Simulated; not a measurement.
# TaN: response to strain, part 2 of 2

Aim: deform TaN (zz strain of -2 %) and compute stress, forces and field gradients with LAPW, PAW and all-electron datasets made for the crystal.

DFT PBEsol; a database cell (COD). «Crystal datasets» are all-electron PAW datasets made for this crystal.

## 5. Datasets made for this crystal

input.yaml

```yaml
crystal:
  lattice:
    - [2.9379988584, 0.0, 0.0]
    - [-1.4689994292, 2.5443816477, 0.0]
    - [0.0, 0.0, 2.82534]
  atoms:
    - { symbol: Ta, position: [0.3333333333, 0.6666666667, 0.5] }
    - { symbol: "N", position: [0.0, 0.0, 0.0] }
kpoints:
  mp_grid: { grid: [12, 12, 10] }
scf:
  occupations: { method: fermi_dirac, width: 0.02 }
hamiltonian:
  xc: pbesol
  pseudopotentials: { kind: all_electron, datasets: crystal }
output:
  forces: true
  stress: true
  eigenvalues: true
  efg: { contact_densities: true }
```

Command:

```
> dft run input.yaml --threads 1 --pin off --max-ram 3072MiB --backend cpu --events-out ev --progress --plain --runs-dir out
```

Standard output:

```text
hamiltonian.pseudopotentials.datasets: crystal makes datasets for this crystal and solves the spheres of its atoms anew in each pass: cutoff 480.0 eV, the density's 1920.0 eV; for an error of 0.50 meV an atom under PBE, 1.0 meV for the cell; an energy difference from a run of another recipe may be off by several times the error for the cell, under r2SCAN by more, where some 0.1 meV an atom stays at smaller errors; N in spheres of 0.905 Å, 5 of its electrons in bands; Ta in spheres of 1.296 Å, 27 of its electrons in bands
band count auto-derived: 22 (N_el = 32.0; filled up to band 16; 20 by the electrons, moments and atoms)
Ta: output.efg is read without spin–orbit coupling, which moves field gradients at and beside such atoms by some per cent and up to a factor of two; PAW files take it under magnetization.noncollinear and magnetization.spin_orbit
Engine: dft
Pseudopotentials: kind: all_electron
Pseudopotential: Ta, paw, valence charge 27, recommended cutoff 480 eV (normal), Koelling and Harmon's equation, gaussian nucleus
Pseudopotential: N, paw, valence charge 5, recommended cutoff 480 eV (normal), Koelling and Harmon's equation, gaussian nucleus
Functional definition: PBEsol
  exchange = pbesol_x
  correlation = pbesol_c
Crystal: 2 atoms, lattice volume = 21.121 Å³
Basis set: ecut = 480 eV, 515 PW (Γ), exchange–correlation on 48×48×48 points (8 copies of the dense FFT grid, shifted against one another)
Bands: 22, of which v1, the nominal top of the filled ones, is band 16 counted from 1 (15 counted from 0)
Symmetry: 12 space group operations
Space group: P-6m2 (ITA 187), of the structure as read, at distance tolerance 2.8e-5 Å
k-points: 114 of 1440 (time reversal used)
Non-local potential: Ta, projectors of the file, l = 0: 2, l = 1: 2, l = 2: 1, l = 3: 2
Non-local potential: N, projectors of the file, l = 0: 1, l = 1: 1
PAW form: soft (Blöchl's): semilocal exchange-correlation on the pseudo side does not see the compensation charge
PAW one-centre angular grid: Ta, 590 points (default); XC on its mesh's 1803 points in the sphere
PAW one-centre angular grid: N, 110 points (default); XC on its mesh's 1923 points in the sphere
Initial density: superposition of atomic densities (neutral atoms: chi_scale 0, normalization atom)
Initial wavefunctions: pseudopotential atomic-orbital guess
Functional: x = pbesol(κ = 0.804, μ = 0.12345679012345678), c = pbesol(β = 0.046)
iter 1 solved again at ethr=2.76e-2 eV; its pass at ethr=1.00e-1 eV (dr2=8.83e0 eV) is discarded
SCF iter   1: F=—  HF=-425932.835616 eV  |F-HF|=—  |Δ(HF+E_count)|=         —  Δρ=1.81e-1  dr2=8.52e0  ethr=2.76e-2  ⟨swp⟩=2.0  Hψ=12839  notcnv=0
preconditioner: auto → none  [metal: Δε(μ)=0.034 eV  Ē_g=24.323 eV  σ=0.020 eV  W_gap=0.40  n_scr=8 (ndim 8)  ℏωp=44.3 eV  f_vac=0.000  D(μ)=0.09/eV (n_scr^D=0)  sad-step TF]
SCF iter   2: F=—  HF=-425931.007295 eV  |F-HF|=—  |Δ(HF+E_count)|=    1.83e0  Δρ=6.81e-2  dr2=1.22e0  ethr=2.66e-2  ⟨swp⟩=2.8  Hψ=5210  notcnv=0
SCF iter   3: F=—  HF=-425930.627938 eV  |F-HF|=—  |Δ(HF+E_count)|=   3.79e-1  Δρ=3.15e-2  dr2=1.26e-1  ethr=3.82e-3  ⟨swp⟩=3.1  Hψ=6035  notcnv=0  defer=1
SCF iter   4: F=—  HF=-425930.632444 eV  |F-HF|=—  |Δ(HF+E_count)|=   4.51e-3  Δρ=1.18e-2  dr2=1.77e-2  ethr=3.94e-4  ⟨swp⟩=2.7  Hψ=5123  notcnv=0  defer=1
iter 5 solved again at ethr=5.64e-7 eV; its pass at ethr=5.53e-5 eV (dr2=1.80e-4 eV) is discarded
SCF iter   5: F=—  HF=-425930.635133 eV  |F-HF|=—  |Δ(HF+E_count)|=   2.69e-3  Δρ=1.07e-3  dr2=1.78e-4  ethr=5.64e-7  ⟨swp⟩=2.0  Hψ=12912  notcnv=0
SCF iter   6: F=—  HF=-425930.635006 eV  |F-HF|=—  |Δ(HF+E_count)|=   1.27e-4  Δρ=1.66e-3  dr2=7.50e-4  ethr=5.56e-7  ⟨swp⟩=3.0  Hψ=6819  notcnv=0
SCF iter   7: F=—  HF=-425930.634740 eV  |F-HF|=—  |Δ(HF+E_count)|=   2.67e-4  Δρ=3.78e-4  dr2=3.97e-5  ethr=5.56e-7  ⟨swp⟩=3.0  Hψ=6026  notcnv=0
SCF iter   8: F=—  HF=-425930.634646 eV  |F-HF|=—  |Δ(HF+E_count)|=   9.31e-5  Δρ=9.41e-5  dr2=2.46e-6  ethr=1.24e-7  ⟨swp⟩=2.2  Hψ=5951  notcnv=0
SCF iter   9: F=-425930.634646 eV  HF=-425930.634646 eV  |F-HF|=1.44e-8  |Δ(HF+E_count)|=   5.94e-7  Δρ=7.75e-6  dr2=1.71e-8  ethr=7.68e-9  ⟨swp⟩=3.0  Hψ=4508  notcnv=0
SCF 1 converged in 9 iterations: F = -425930.634646 eV  dr2 = 1.71e-8
  Residual-converged pass: ⟨swp⟩=3.0  Hψ=5855  notcnv=0  max |occ|·‖R‖ = 5.2e-6 eV (tolerance 5.3e-6 eV)  dr2=1.70e-8  dr2_onsite=8.91e-9  max |Δocc| = 3.4e-11
SCF converged after 9 iterations
Free energy (F): -425930.634646 eV
Harris-Foulkes:  -425930.634646 eV  (|F-HF|=1.44e-8)
Internal energy: -425930.634577 eV  (E = F + TS)
E sigma→0 (E₀):  -425930.634612 eV
Entropy (-TS):   -0.000069 eV (-0.035 meV/atom)
Past the cutoff: the bands carry plane waves up to 1.75 times it, of which those up to 1.5 times it add -0.000283 eV an atom, each by itself; the spheres take 0.000207 eV an atom off the energy for waves past 1.75 times it
By the cutoff:   a pressure is off by up to 0.008 GPa (1.2 times the spheres' own share and the shells' term, over an atom's volume, and 0.004 GPa: a bound that held against runs at twice the plane waves)
Past the cutoffs: a stress includes 0.0030 GPa for waves and charges beyond them, in addition to the slope of what the spheres take
In the spheres:  the bands' charges fall short by 3.8e-7 e at most (sound up to 1e-3)
Fermi energy:    25.930198 eV
--- Per-component energies (eV) ---
  The terms above E_closure are by the made datasets' own strengths, without shells solved beside the bands.
--- Forces (eV/Å), atoms counted from 1 ---
  atom   1  Ta    -0.00000000    -0.00000000     0.00000000
  atom   2  N      0.00000000     0.00000000     0.00000000
  max |Σ_I F_I| component: 7.40e-17 eV/Å
--- Stress (GPa, compression-positive) ---
       -1.633746       0.000000       0.000000
       -0.000000      -1.633746       0.000000
        0.000000       0.000000      12.409960
  P = ⅓ Tr σ = 3.0475 GPa (30.475 kbar)
--- PAW observables at the nuclei: V_zz in 10²¹ V/m², potentials from the cell's mean, atoms counted from 1 ---
  atom   1  Ta V_zz =    +4.063268   η = 0.0000   by run symmetry: allowed
            electrostatic potential = -14498.846516 V   contact ρ = 8140162.315178 e/Å³
  atom   2  N  V_zz =    -0.299916   η = 0.0000   by run symmetry: allowed
            electrostatic potential = -528.747946 V   contact ρ = 1404.116924 e/Å³
--- Band table (eV; the first three rows and the last of 114) ---
  k-point 0: bands = ["-42.4917", "-8.7828", "-8.6004", "-8.6004", "5.7676", "5.7954", "5.7954", "5.7988", "5.7988", "5.8218", "5.8859", "7.9978", "21.0344", "21.0344", "21.5843", "23.0452", "28.0409", "29.6442", "29.6442", "30.0037"]
  k-point 1: bands = ["-42.4855", "-8.8972", "-8.5907", "-8.5907", "5.7722", "5.7928", "5.7928", "5.8029", "5.8029", "5.8149", "5.8859", "8.2154", "20.9363", "21.1219", "21.1219", "23.5771", "28.4042", "28.4278", "28.4278", "30.8092"]
  k-point 2: bands = ["-42.4692", "-9.1872", "-8.5653", "-8.5653", "5.7803", "5.7872", "5.7872", "5.7985", "5.8128", "5.8128", "5.8860", "8.8135", "19.6000", "21.3530", "21.3530", "24.8317", "27.1314", "27.1314", "29.2769", "30.9007"]
  k-point 113: bands = ["-42.3418", "-9.5771", "-9.2094", "-9.1316", "5.7399", "5.7944", "5.7953", "5.8191", "5.8195", "5.8215", "5.8639", "10.0987", "17.3663", "19.1477", "21.9769", "25.5658", "30.3825", "31.0341", "32.8544", "33.6352"]
```

Run time: 23 s. Hardware: 1 thread of Intel Xeon Platinum 8488C (Sapphire Rapids), shared host; peak memory 0.78 GiB.

Result: pressure 3.05 GPa; no gap; Vzz Ta1 4.06 (η = 0.00), N2 -0.30 (η = 0.00) (10²¹ V/m²).

## 6. Side by side

Stress (GPa, compression positive):

| method | xx | yy | zz | yz | xz | xy |
| --- | --- | --- | --- | --- | --- | --- |
| LAPW | -1.63 | -1.63 | 12.41 | 0.00 | 0.00 | 0.00 |
| PAW | -1.66 | -1.66 | 12.45 | 0.00 | 0.00 | 0.00 |
| crystal datasets | -1.63 | -1.63 | 12.41 | 0.00 | 0.00 | 0.00 |

```
          method  pressure (GPa)  Vzz Ta1 (10²¹ V/m²)  Vzz N2 (10²¹ V/m²)  SCF cycles, all passes
            LAPW            3.05                    –                   –                       8
             PAW            3.04                 3.38               -0.29                       6
crystal datasets            3.05                 4.06               -0.30                       9
```

## 7. What came out

The summary covers parts 1 to 2.

| quantity | value |
| --- | --- |
| pressure | LAPW 3.05, PAW 3.04, crystal datasets 3.05 GPa |
| largest shear or deviatoric stress (LAPW) | 9.36 GPa |

In words: The largest part of the stress beyond the pressure is 9.36 GPa in size, in the zz component; the atoms are carried along and not relaxed. No run of the undeformed cell stands beside it, so the pressure holds what the given cell had before the change. PAW: stress within 0.03 GPa of LAPW. Crystal datasets: stress within 0.01 GPa of LAPW. Spin-orbit coupling is left out, though the cell holds Ta; in elements this heavy it can shift bands and gaps by tenths of an eV.
